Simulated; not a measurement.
# As2H3 (doublet): correlated methods under varied settings at distance As1–As2 = 1.913 Å, part 2 of 2

Gaussian basis; the settings change from run to run.

### Step 9. MRCISD+Q(7,6)/STO-3G

in.yaml

```yaml
crystal:
  periodic: [false, false, false]
  atoms:
    - {symbol: As, position_ang: [0.038104, 0.021288, 0.947857]}
    - {symbol: As, position_ang: [-0.013654, -0.032889, -0.963675]}
    - {symbol: H, position_ang: [-1.302369, 0.728981, 1.101462]}
    - {symbol: H, position_ang: [-0.585780, -1.358509, 1.100889]}
    - {symbol: H, position_ang: [0.070807, 1.491864, -1.026578]}
basis:
  gaussian: {orbitals: STO-3G}
magnetization: {spin_polarized: false, initial_magnetization: 1}
correlation: {method: fic_mrcisd_q, electrons: outside_noble_gas, active_space: {window: {electrons: 7, orbitals: 6}, states: [{multiplicity: 2, weights: [1, 1, 1]}], root: 1}}
```

Started as:

```sh
$ dft run in.yaml --threads 1 --pin off --events-out ev --progress --plain --max-ram 2393MiB
```

Output:

```text
Functional definition: HF
  name "HF"
  cite "Fock, Z. Phys. 61, 126 (1930) doi:10.1007/BF01340294"
  parent pbe
  exchange = exact_x
  correlation = 0
527 factors; integrals over basis functions are off by at most 7.8e-8 eV
mean field evaluation 1: about -120279.0482 eV, gradient 7.5e0 eV
mean field evaluation 2: about -120279.0660 eV, gradient 7.5e0 eV
mean field evaluation 4: about -120279.5268 eV, gradient 5.6e-1 eV
mean field evaluation 8: about -120279.5331 eV, gradient 2.3e-6 eV
mean field -120279.53310127 eV, -4420.1913130758 hartree, gradient 3.2e-6 eV, S^2 0.750000; 0 other end points of the search recorded, 0 dependent functions left out
reference -120279.53310127 eV, -4420.1913130758 hartree; 35, 34 occupied and 4, 5 virtual orbitals, 527 factors
state -120280.49805201 eV, -4420.2267743616 hartree
state -120277.36698238 eV, -4420.1117096751 hartree
state -120273.71875337 eV, -4419.9776397318 hartree
contracted CI cycle   1: correlation 0.00000000 eV, 0.0000000000 hartree, residual 6.33e0 eV
contracted CI cycle   2: correlation -1.09180267 eV, -0.0401230082 hartree, residual 1.40e0 eV
contracted CI cycle   3: correlation -1.14639014 eV, -0.0421290607 hartree, residual 2.97e-1 eV
contracted CI cycle   4: correlation -1.14875113 eV, -0.0422158255 hartree, residual 7.52e-2 eV
contracted CI cycle   5: correlation -1.14890618 eV, -0.0422215232 hartree, residual 2.15e-2 eV
contracted CI cycle   6: correlation -1.14891830 eV, -0.0422219689 hartree, residual 6.36e-3 eV
contracted CI cycle   7: correlation -1.14891942 eV, -0.0422220100 hartree, residual 1.89e-3 eV
contracted CI cycle   8: correlation -1.14891952 eV, -0.0422220136 hartree, residual 5.85e-4 eV
state -120280.49805201 eV, -4420.2267743616 hartree; corrected -120281.68808618 eV, -4420.2705073108 hartree
contracted CI cycle   1: correlation 0.00000000 eV, 0.0000000000 hartree, residual 6.38e0 eV
contracted CI cycle   2: correlation -1.15919307 eV, -0.0425995597 hartree, residual 1.50e0 eV
contracted CI cycle   3: correlation -1.22790690 eV, -0.0451247462 hartree, residual 3.63e-1 eV
contracted CI cycle   4: correlation -1.23254228 eV, -0.0452950932 hartree, residual 1.23e-1 eV
contracted CI cycle   5: correlation -1.23318696 eV, -0.0453187849 hartree, residual 4.75e-2 eV
contracted CI cycle   6: correlation -1.23326570 eV, -0.0453216784 hartree, residual 1.67e-2 eV
contracted CI cycle   7: correlation -1.23327385 eV, -0.0453219779 hartree, residual 5.46e-3 eV
contracted CI cycle   8: correlation -1.23327470 eV, -0.0453220093 hartree, residual 1.82e-3 eV
contracted CI cycle   9: correlation -1.23327479 eV, -0.0453220127 hartree, residual 5.59e-4 eV
state -120277.36698238 eV, -4420.1117096751 hartree; corrected -120278.65428611 eV, -4420.1590172145 hartree
contracted CI cycle   1: correlation 0.00000000 eV, 0.0000000000 hartree, residual 6.57e0 eV
contracted CI cycle   2: correlation -1.42761494 eV, -0.0524638813 hartree, residual 1.68e0 eV
contracted CI cycle   3: correlation -1.55779236 eV, -0.0572478131 hartree, residual 7.03e-1 eV
contracted CI cycle   4: correlation -1.58365625 eV, -0.0581982936 hartree, residual 3.46e-1 eV
contracted CI cycle   5: correlation -1.58919931 eV, -0.0584019973 hartree, residual 1.59e-1 eV
contracted CI cycle   6: correlation -1.59068525 eV, -0.0584566046 hartree, residual 1.01e-1 eV
contracted CI cycle   7: correlation -1.59112767 eV, -0.0584728632 hartree, residual 4.35e-2 eV
contracted CI cycle   8: correlation -1.59120416 eV, -0.0584756742 hartree, residual 1.77e-2 eV
contracted CI cycle   9: correlation -1.59122308 eV, -0.0584763697 hartree, residual 1.09e-2 eV
contracted CI cycle  10: correlation -1.59122992 eV, -0.0584766211 hartree, residual 6.07e-3 eV
contracted CI cycle  11: correlation -1.59123155 eV, -0.0584766807 hartree, residual 2.52e-3 eV
contracted CI cycle  12: correlation -1.59123178 eV, -0.0584766894 hartree, residual 9.13e-4 eV
state -120273.71875337 eV, -4419.9776397318 hartree; corrected -120275.49568414 eV, -4420.0429407332 hartree
Total energy: -120278.65428611 eV, -4420.1590172145 hartree
```

Wall time 4.6 s (1 thread of Arm Neoverse V1, shared host).

From the report: 300 determinants; active occupations (of the averaged states) 1.97, 1.68, 1.65, 1.61, 0.07, 0.04.

### Step 10. CCSD/cc-pVDZ

Changes to in.yaml since step 9:

```diff
@@ -9,4 +9,6 @@
 basis:
-  gaussian: {orbitals: STO-3G}
+  gaussian: {orbitals: cc-pVDZ}
 magnetization: {spin_polarized: false, initial_magnetization: 1}
-correlation: {method: fic_mrcisd_q, electrons: outside_noble_gas, active_space: {window: {electrons: 7, orbitals: 6}, states: [{multiplicity: 2, weights: [1, 1, 1]}], root: 1}}
+hamiltonian: {xc: {name: PBE}}
+correlation: {method: ccsd, electrons: outside_noble_gas}
+scf: {lower_state_search: full}
```

Launched as before.

Output:

```text
Functional definition: PBE
  name "PBE"
  cite "Perdew, Burke & Ernzerhof, Phys. Rev. Lett. 77, 3865 (1996) doi:10.1103/PhysRevLett.77.3865"
  parent pbe
  parameter kappa = 0.804
  parameter beta = 0.06672455060314922
  exchange = pbe_x(kappa = kappa, mu = beta*pi^2/3)
  correlation = pbe_c(beta = beta)
787 factors; integrals over basis functions are off by at most 1.1e-3 eV
mean field evaluation 1: about -121707.4078 eV, gradient 1.2e1 eV
mean field evaluation 2: about -121707.4100 eV, gradient 1.2e1 eV
mean field evaluation 4: about -121707.9638 eV, gradient 2.9e0 eV
mean field evaluation 8: about -121707.9953 eV, gradient 4.3e-2 eV
mean field evaluation 16: about -121707.9953 eV, gradient 7.1e-6 eV
mean field evaluation 32: about -121707.9951 eV, gradient 2.4e-1 eV
mean field evaluation 64: about -121707.9910 eV, gradient 6.9e-1 eV
mean field evaluation 96: about -121706.6982 eV, gradient 1.8e1 eV
mean field evaluation 128: about -121707.9953 eV, gradient 4.7e-6 eV
mean field -121707.99534475 eV, -4472.6863322774 hartree, gradient 7.1e-6 eV, S^2 0.750000; 6 other end points of the search recorded, 0 dependent functions left out
28 core orbitals not correlated: weight in the atoms' cores, before any rotation towards them, 0.998 or more for the frozen orbitals, at most 0.001 for the correlated occupied ones
reference -121632.77645342 eV, -4469.9220890062 hartree; 7, 6 occupied and 34, 35 virtual orbitals, 787 factors
second order -6.03641303 eV of doubles, -0.37188559 eV of singles
cycle   1  -6.90001612 eV  change   -4.9e-1 eV  update   6.1e-2
cycle   2  -7.10850919 eV  change   -2.1e-1 eV  update   2.1e-2
cycle   3  -7.14480965 eV  change   -3.6e-2 eV  update   6.9e-3
cycle   4  -7.14656074 eV  change   -1.8e-3 eV  update   3.0e-3
cycle   5  -7.14691277 eV  change   -3.5e-4 eV  update   1.4e-3
cycle   6  -7.14701786 eV  change   -1.1e-4 eV  update   6.6e-4
cycle   7  -7.14717767 eV  change   -1.6e-4 eV  update   3.2e-4
cycle   8  -7.14719119 eV  change   -1.4e-5 eV  update   1.4e-4
cycle   9  -7.14716343 eV  change    2.8e-5 eV  update   5.5e-5
cycle  10  -7.14716854 eV  change   -5.1e-6 eV  update   2.2e-5
cycle  11  -7.14716567 eV  change    2.9e-6 eV  update   8.5e-6
Total energy: -121639.92361910 eV, -4470.1847425002 hartree
```

Wall time 13 s (1 thread of Arm Neoverse V1, shared host).

From the report: correlation -7.1472 eV; T1 0.024; largest double amplitude 0.03. The orbitals are Kohn-Sham ones, so correlation energy and T1 don't compare with those on Hartree-Fock orbitals.

### Step 11. All runs side by side


| level | correlated | functions | energy (eV) | from UCCSDT(Q) (meV) | time |
| --- | --- | --- | --- | --- | --- |
| CCSD on UHF/cc-pVDZ | outside noble gas | 69 | -121640.4092 |  | 6.5 s |
| NEVPT2(7,6)/STO-3G (beside a point charge) | outside noble gas | 39 | -120281.3570 |  | 4.5 s |
| CCSD on ROHF/def2-mTZVP (relativity set) | outside noble gas | 81 | -122700.7644 |  | 37 s |
| BCCD(T) on UHF/cc-pVDZ (beside a point charge) | outside noble gas | 69 | -121641.0288 |  | 7.5 s |
| CCSDT(Q)/B on UHF/STO-3G | outside noble gas | 39 | -120281.7033 |  | 13 s |
| CISD/def2-SVPD | outside noble gas | 100 | -121626.6942 |  | 42 s |
| CCSD(T) on ROHF/cc-pVDZ | outside noble gas | 69 | -121640.5992 | 38.4 | 10 s |
| MRCISD+Q(7,6)/STO-3G (excited root 1 of an average) | outside noble gas | 39 | -120278.6543 |  | 4.6 s |
| CCSD/cc-pVDZ (on PBE orbitals) | outside noble gas | 69 | -121639.9236 | 714.0 | 13 s |

### Step 12. Results

The summary covers parts 1 to 2.

| quantity | value |
| --- | --- |
| runs | 9 |
| quickest | NEVPT2(7,6)/STO-3G (beside a point charge), 4.5 s |
| slowest | CISD/def2-SVPD, 42 s |

**Reading.** Total energies in different bases, with other cores or another treatment of relativity can't be set against each other. CISD/def2-SVPD took 9 times as long as NEVPT2(7,6)/STO-3G (beside a point charge); the jobs differ in more than the method. Among the correlated runs with a miss given, it spans +38 to +714 meV. Cores frozen from Kohn-Sham orbitals shift the total energy.
